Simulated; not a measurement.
**HfHCl (triplet): trial inputs and their diagnosis**

2 inputs are run for HfHCl (triplet) as typed; the log has to tell whether the result can be used and what must change.

Computed with an electronic-structure code, Gaussian basis. Level: the settings change from run to run.

31 further runs of the same task are left out: 8 for a known fault of the program, 10 that didn't finish, 13 set aside as unsound or not needed. Runs told in other sessions of the task aren't counted.

## (1) The geometry

The geometry is a PBE0/def2-TZVP stationary point (not a proven minimum). No spin-orbit coupling is included. Elements past krypton take def2 core potentials.

3 atoms, charge 0, spin multiplicity 3.

Atoms are counted from 1 here; the program's logs count them from 0.

Bond lengths: Hf1–Cl2 2.375 Å, Hf1–H3 1.924 Å. Angles: Cl2–Hf1–H3 180.0°.

## (2) Try 1

in.yaml reads:

```yaml
crystal:
  periodic: [false, false, false]
  atoms:
    - {symbol: Hf, position_ang: [0.000000, 0.000000, 0.150300]}
    - {symbol: Cl, position_ang: [0.000000, 0.000000, -2.224700]}
    - {symbol: H, position_ang: [0.000000, 0.000000, 2.074400]}
basis:
  gaussian: {orbitals: def2-SVP}
magnetization: {spin_polarized: false, initial_magnetization: 2}
correlation: {active_space: {window: {electrons: 4, orbitals: 4}, states: [{multiplicity: 4, weights: [1, 1, 1, 1, 1, 1, 1, 1, 1, 1, 1, 1, 1, 1, 1, 1, 1, 1, 1, 1, 1, 1, 1, 1, 1, 1, 1, 1, 1, 1]}]}}
accuracy: high
```

Run with:

```
$ dft run in.yaml --threads 1 --pin off --events-out ev --progress --plain --max-ram 2393MiB
```

Standard output:

```text
Functional definition: HF
  name "HF"
  cite "Fock, Z. Phys. 61, 126 (1930) doi:10.1007/BF01340294"
  parent pbe
  exchange = exact_x
  correlation = 0
1062 factors; integrals over basis functions are off by at most 3.9e-9 eV
mean field evaluation 1: about -13803.6570 eV, gradient 1.8e1 eV
mean field evaluation 2: about -13803.6662 eV, gradient 1.8e1 eV
mean field evaluation 4: about -13805.7826 eV, gradient 2.3e0 eV
mean field evaluation 8: about -13805.8867 eV, gradient 2.8e-1 eV
mean field evaluation 16: about -13805.8999 eV, gradient 1.2e-1 eV
mean field evaluation 32: about -13805.9020 eV, gradient 3.8e-7 eV
mean field evaluation 64: about -13807.1704 eV, gradient 9.9e-4 eV
mean field evaluation 96: about -13805.9020 eV, gradient 2.1e-2 eV
mean field evaluation 128: about -13805.9020 eV, gradient 6.4e-6 eV
mean field -13807.17034635 eV, -507.4041513922 hartree, gradient 4.1e-8 eV, S^2 2.000000; 9 other end points of the search recorded, 0 dependent functions left out
reference -13807.17034635 eV, -507.4041513922 hartree; 16, 14 occupied and 39, 41 virtual orbitals, 1062 factors
Error: 4 electrons in 4 orbitals have no state of multiplicity 4
```

Wall time 2.7 s (1 thread of Arm Neoverse V1, shared host).

What is wrong: The run stopped with an error. The list of states asked for (weights, spin or count) can't be met. To mend it, mend what the message names.

## (3) Try 2

in.yaml reads:

```yaml
crystal:
  periodic: [false, false, false]
  atoms:
    - {symbol: Hf, position_ang: [0.000000, 0.000000, 0.150300]}
    - {symbol: Cl, position_ang: [0.000000, 0.000000, -2.224700]}
    - {symbol: H, position_ang: [0.000000, 0.000000, 2.074400]}
basis:
  gaussian: {orbitals: def2-SVP, point_charges: [{charge: -1.00, position_ang: [3.792, -0.293, 0.682]}]}
magnetization: {spin_polarized: true, initial_magnetization: 2}
hamiltonian: {xc: {name: B3LYP}}
correlation: {method: bccd_t, electrons: outside_noble_gas}
scf: {lower_state_search: off}
nroots: 3
output: {forces: true}
```

Same command.

Standard output:

```text
Error: YAML parse error: error: line 13 column 1: unknown field `nroots`, expected one of crystal, accuracy, basis, kpoints, hamiltonian, magnetization, projection, total_charge, correlation, batch, efield, external_charges, scf, relax, neb, saddle, md, ramp, phonons, dielectric, real_time, elastic, magnetic_configurations, gw, evaluate, workflow, output, checkpoint, execution
  --> <input>:13:1
   |
11 | correlation: {method: bccd_t, electrons: outside_noble_gas}
12 | scf: {lower_state_search: off}
13 | nroots: 3
   | ^ unknown field `nroots`, expected one of crystal, accuracy, basis, kpoints, hamiltonian, magnetization, projection, total_charge, correlation, batch, efield, external_charges, scf, relax, neb, saddle, md, ramp, phonons, dielectric, real_time, elastic, magnetic_configurations, gw, evaluate, workflow, output, checkpoint, execution
14 | output: {forces: true}
   |
```

Run time: 0.03 s. Hardware: 1 thread of Arm Neoverse V1, shared host.

Diagnosis: The run was refused. The input holds a key that the program doesn't read here. Fix: remove it or spell it as the reference does.

## (4) Summary

| try | level | ended | cause | time |
| --- | --- | --- | --- | --- |
| 1 | CASSCF(4,4)/def2-SVP | stopped by an error | the list of states asked for (weights, spin or count) can't be met | 2.7 s |
| 2 | BCCD(T)/def2-SVP | refused | the input holds a key that the program doesn't read here | 0.03 s |

1 stopped by an error, 1 refused.
